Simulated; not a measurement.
# Ba3Na: how settings move the results

The task, for Ba3Na: see how the k-point mesh on the displaced cell moves the results.

Computed with an electronic-structure code (DFT PBEsol, scalar-relativistic, plane waves, PAW, unless a step's input says otherwise).

## 1. The starting structure

It takes space group Pm-3m (No. 221, cubic). Conventional cell: a = 6.233 Å, b = 6.233 Å, c = 6.233 Å, α = 90.00°, β = 90.00°, γ = 90.00°. Na (site symmetry m-3m) is surrounded by 12 Ba at 4.41 Å. Ba (site symmetry 4/mmm) is surrounded by 4 Na at 4.41 Å and 8 Ba at 4.41 Å.

Coordinates:

```cif
data_structure
_symmetry_space_group_name_H-M 'P 1'
_symmetry_Int_Tables_number 1
_cell_length_a 6.2326
_cell_length_b 6.2326
_cell_length_c 6.2326
_cell_angle_alpha 90.000
_cell_angle_beta 90.000
_cell_angle_gamma 90.000
_cell_volume 242.11
loop_
_atom_site_label
_atom_site_type_symbol
_atom_site_fract_x
_atom_site_fract_y
_atom_site_fract_z
_atom_site_occupancy
Na1 Na 0.00000 0.00000 0.00000 1
Ba1 Ba 0.00000 0.50000 0.50000 1
Ba2 Ba 0.50000 0.00000 0.50000 1
Ba3 Ba 0.50000 0.50000 0.00000 1
```

Source of the structure: the Materials Project (structure only). It is taken as it stands there.

## 2. The base run, which the others are set against

input.yaml reads:

```yaml
crystal:
  lattice:
    - [6.23258708, 0.0, 0.0]
    - [0.0, 6.23258708, 0.0]
    - [0.0, 0.0, 6.23258708]
  atoms:
    - { symbol: Na, position: [0.0, 0.0, 0.0] }
    - { symbol: Ba, position: [0.0, 0.5, 0.5] }
    - { symbol: Ba, position: [0.5, 0.0, 0.5] }
    - { symbol: Ba, position: [0.5, 0.5, 0.0] }
basis:
  ecutwfc: 420
kpoints:
  mp_grid: { grid: [8, 8, 8] }
hamiltonian:
  xc: pbesol
scf:
  occupations: { method: gaussian, width: 0.1 }
output:
  forces: true
  stress: true
  eigenvalues: true
  populations: true
```

It was run beforehand and gave: -4765.8492 eV/atom at zero smearing, pressure -0.70 GPa, largest force 0.000 eV/Å, no gap on the mesh, in 7 SCF cycles and 9.5 s.

The runs on the displaced cell use a copy made earlier, with the atoms moved and the axes strained (about 1 %) at random, so that forces and shear stress do not vanish.

## 3. K-point mesh on the displaced cell: 1×1×1

input.yaml reads:

```yaml
crystal:
  lattice:
    - [6.2250797163, 0.0250380787, -0.101283654]
    - [0.0250380787, 6.2618302072, -0.0353809052]
    - [-0.101283654, -0.0353809052, 6.2839993336]
  atoms:
    - { symbol: Na, position: [-0.0014051578, -0.0061781507, 0.0168896168] }
    - { symbol: Ba, position: [0.0044117566, 0.5084965092, 0.5066110644] }
    - { symbol: Ba, position: [0.4984864231, -0.0240463348, 0.4879970041] }
    - { symbol: Ba, position: [0.4935420997, 0.5011133537, 0.015221529] }
basis:
  ecutwfc: 420
kpoints:
  mp_grid: { grid: [1, 1, 1] }
hamiltonian:
  xc: pbesol
scf:
  occupations: { method: gaussian, width: 0.1 }
output:
  forces: true
  stress: true
  eigenvalues: true
```

The program printed, shortened:

```text
Warning: RAYON_NUM_THREADS=2 ignored (pool sized by the plan → 2); use --threads N
[...]
Pseudopotentials: kind: paw
Pseudopotential: Na, paw, valence charge 9, recommended cutoff 420 eV (normal), Na.paw
Pseudopotential: Ba, paw, valence charge 10, recommended cutoff 420 eV (normal), Ba.paw
Functional definition: PBEsol
[...]
Crystal: 4 atoms, lattice volume = 244.877 Å³
Basis set: ecut = 420 eV, 4795 PW (Γ), exchange–correlation on 90×90×90 points (8 copies of the dense FFT grid, shifted against one another)
Bands: 24, of which v1, the nominal top of the filled ones, is band 20 counted from 1 (19 counted from 0)
Symmetry: 1 space group operations
Space group: P1 (ITA 1), of the structure as read, at distance tolerance 6.3e-5 Å
k-points: 1
[...]
SCF iter   1: F=—  HF=-19065.453881 eV  |F-HF|=—  |Δ(HF+E_count)|=         —  Δρ=1.31e-2  dr2=9.33e-1  ethr=1.77e-3  ⟨swp⟩=10.0  Hψ=145  notcnv=0
[...]
SCF iter  10: F=-19065.378758 eV  HF=-19065.378758 eV  |F-HF|=3.47e-8  |Δ(HF+E_count)|=   5.40e-8  Δρ=4.52e-6  dr2=6.56e-8  ethr=2.56e-10  ⟨swp⟩=9.0  Hψ=147  notcnv=0
[...]
SCF converged after 10 iterations
Free energy (F): -19065.378758 eV
[...]
E sigma→0 (E₀):  -19065.333828 eV
Entropy (-TS):   -0.089860 eV (-22.465 meV/atom)
Fermi energy:    4.538548 eV
[...]
--- Forces (eV/Å), atoms counted from 1 ---
  atom   1  Na    -0.01018002    -0.00214894    -0.01279003
  atom   2  Ba    -0.09499177    -0.22058419    -0.00925139
  atom   3  Ba     0.02259023     0.34928584     0.22957474
  atom   4  Ba     0.08258711    -0.12656124    -0.20753174
[...]
--- Stress (GPa, compression-positive) ---
       -4.404009      -0.086932       0.324249
       -0.086932      -4.329029       0.112245
        0.324249       0.112245      -4.351065
  P = ⅓ Tr σ = -4.3614 GPa (-43.614 kbar)
--- Band table (eV) ---
  k-point 0: bands = ["-48.8754", "-24.3527", "-24.3086", "-24.2981", "-20.9565", "-20.9544", "-20.9516", "-9.6880", "-9.6563", "-9.6363", "-9.4488", "-9.4375", "-9.4222", "-9.3290", "-9.3163", "-9.3082", "1.8538", "3.7108", "4.4893", "4.4924", "4.9080", "4.9453", "4.9884", "6.2938"]
```

It took 1 s on 2 threads of an Arm CPU, shared host; peak memory 0.35 GiB.

Result: -4766.3335 eV/atom at zero smearing, pressure -4.36 GPa, largest force 0.419 eV/Å and no gap on the mesh.

## 4. K-point mesh on the displaced cell set to 2×2×2

Edit input.yaml of step 3 so:

```diff
@@ -13,3 +13,3 @@
 kpoints:
-  mp_grid: { grid: [1, 1, 1] }
+  mp_grid: { grid: [2, 2, 2] }
 hamiltonian:
```

The program printed, shortened:

```text
Warning: RAYON_NUM_THREADS=2 ignored (pool sized by the plan → 2); use --threads N
[...]
Pseudopotentials: kind: paw
Pseudopotential: Na, paw, valence charge 9, recommended cutoff 420 eV (normal), Na.paw
Pseudopotential: Ba, paw, valence charge 10, recommended cutoff 420 eV (normal), Ba.paw
Functional definition: PBEsol
[...]
Crystal: 4 atoms, lattice volume = 244.877 Å³
Basis set: ecut = 420 eV, 4795 PW (Γ), exchange–correlation on 90×90×90 points (8 copies of the dense FFT grid, shifted against one another)
Bands: 24, of which v1, the nominal top of the filled ones, is band 20 counted from 1 (19 counted from 0)
Symmetry: 1 space group operations
Space group: P1 (ITA 1), of the structure as read, at distance tolerance 6.3e-5 Å
k-points: 8
[...]
SCF iter   1: F=—  HF=-19063.647034 eV  |F-HF|=—  |Δ(HF+E_count)|=         —  Δρ=3.39e-3  dr2=1.07e-1  ethr=1.77e-3  ⟨swp⟩=8.5  Hψ=1046  notcnv=0
[...]
SCF iter   8: F=-19063.622446 eV  HF=-19063.622446 eV  |F-HF|=3.22e-9  |Δ(HF+E_count)|=   6.48e-8  Δρ=1.66e-6  dr2=1.23e-8  ethr=2.56e-10  ⟨swp⟩=5.0  Hψ=759  notcnv=0
[...]
SCF converged after 8 iterations
Free energy (F): -19063.622446 eV
[...]
E sigma→0 (E₀):  -19063.608749 eV
Entropy (-TS):   -0.027394 eV (-6.849 meV/atom)
Fermi energy:    4.414379 eV
[...]
--- Forces (eV/Å), atoms counted from 1 ---
  atom   1  Na    -0.01724275     0.02357442    -0.06196450
  atom   2  Ba    -0.09887559    -0.24075238     0.07638350
  atom   3  Ba     0.03920020     0.40507375     0.22899232
  atom   4  Ba     0.07691925    -0.18791028    -0.24340213
[...]
--- Stress (GPa, compression-positive) ---
       -0.427692      -0.078366       0.332788
       -0.078366      -0.446258       0.144808
        0.332788       0.144808      -0.439164
  P = ⅓ Tr σ = -0.4377 GPa (-4.377 kbar)
--- Band table (eV; the first three rows and the last of 8) ---
[... band rows left out ...]
[...]
```

Run time: 2.2 s. Hardware: 2 threads of an Arm CPU, shared host; peak memory 0.45 GiB.

Read-out: -4765.9022 eV/atom at zero smearing, pressure -0.44 GPa, largest force 0.467 eV/Å and no gap on the mesh.

## 5. K-point mesh on the displaced cell set to 4×4×4

Edit input.yaml of step 4 so:

```diff
@@ -13,3 +13,3 @@
 kpoints:
-  mp_grid: { grid: [2, 2, 2] }
+  mp_grid: { grid: [4, 4, 4] }
 hamiltonian:
```

The program printed, shortened:

```text
Warning: RAYON_NUM_THREADS=2 ignored (pool sized by the plan → 2); use --threads N
[...]
Pseudopotentials: kind: paw
Pseudopotential: Na, paw, valence charge 9, recommended cutoff 420 eV (normal), Na.paw
Pseudopotential: Ba, paw, valence charge 10, recommended cutoff 420 eV (normal), Ba.paw
Functional definition: PBEsol
[...]
Crystal: 4 atoms, lattice volume = 244.877 Å³
Basis set: ecut = 420 eV, 4795 PW (Γ), exchange–correlation on 90×90×90 points (8 copies of the dense FFT grid, shifted against one another)
Bands: 24, of which v1, the nominal top of the filled ones, is band 20 counted from 1 (19 counted from 0)
Symmetry: 1 space group operations
Space group: P1 (ITA 1), of the structure as read, at distance tolerance 6.3e-5 Å
k-points: 36 of 64 (time reversal used)
[...]
SCF iter   1: F=—  HF=-19063.314793 eV  |F-HF|=—  |Δ(HF+E_count)|=         —  Δρ=1.91e-3  dr2=1.03e-2  ethr=1.77e-3  ⟨swp⟩=8.1  Hψ=4663  notcnv=0
[...]
SCF iter   7: F=-19063.313854 eV  HF=-19063.313854 eV  |F-HF|=9.11e-9  |Δ(HF+E_count)|=   2.94e-7  Δρ=3.35e-6  dr2=2.67e-8  ethr=2.56e-10  ⟨swp⟩=6.8  Hψ=5980  notcnv=0
[...]
SCF converged after 7 iterations
Free energy (F): -19063.313854 eV
[...]
E sigma→0 (E₀):  -19063.299009 eV
Entropy (-TS):   -0.029690 eV (-7.422 meV/atom)
Fermi energy:    4.569274 eV
[...]
--- Forces (eV/Å), atoms counted from 1 ---
  atom   1  Na    -0.01440640     0.01407955    -0.05500554
  atom   2  Ba    -0.07710201    -0.18897618     0.06312571
  atom   3  Ba     0.03128930     0.32591547     0.18235475
  atom   4  Ba     0.06022088    -0.15102230    -0.19047272
[...]
--- Stress (GPa, compression-positive) ---
       -0.689204      -0.051508       0.230717
       -0.051508      -0.717365       0.110565
        0.230717       0.110565      -0.709252
  P = ⅓ Tr σ = -0.7053 GPa (-7.053 kbar)
--- Band table (eV; the first three rows and the last of 36) ---
[... band rows left out ...]
[...]
```

Wall time 11 s (2 threads of an Arm CPU, shared host); peak memory 0.5 GiB.

This run gives -4765.8248 eV/atom at zero smearing, pressure -0.71 GPa, largest force 0.375 eV/Å and no gap on the mesh.

## 6. Summary: the k-point mesh on the displaced cell

ΔE: energy per atom at zero smearing, less that of the run at 6×6×6. Pressure is positive in compression.

```
 mesh  ΔE (meV/atom)  pressure (GPa)  largest change of a force component (eV/Å)  irreducible points  SCF cycles  CPU time
1×1×1           -502           -4.36                                       0.072                   1          10     1.8 s
2×2×2          -70.8           -0.44                                       0.077                   8           8     4.1 s
4×4×4           6.68           -0.71                                       0.003                  36           7      22 s
6×6×6           0.00           -0.76                                       0.000                 112           7      67 s
```

Times: CPU seconds on a shared machine, a rough guide.

## 7. Outcome

| quantity | value |
| --- | --- |
| k-point mesh on the displaced cell: within 10 and 1 meV/atom of 6×6×6 from | 4×4×4; none of the others |

The last step in the k-point mesh on the displaced cell still changes the energy by 6.68 meV/atom: the series is not settled to 1 meV/atom. The error changes sign along the series, since a k mesh isn't variational, and a metal needs dense meshes to resolve its Fermi surface. Forces stay within 0.01 eV/Å of the reference from 4×4×4 on.
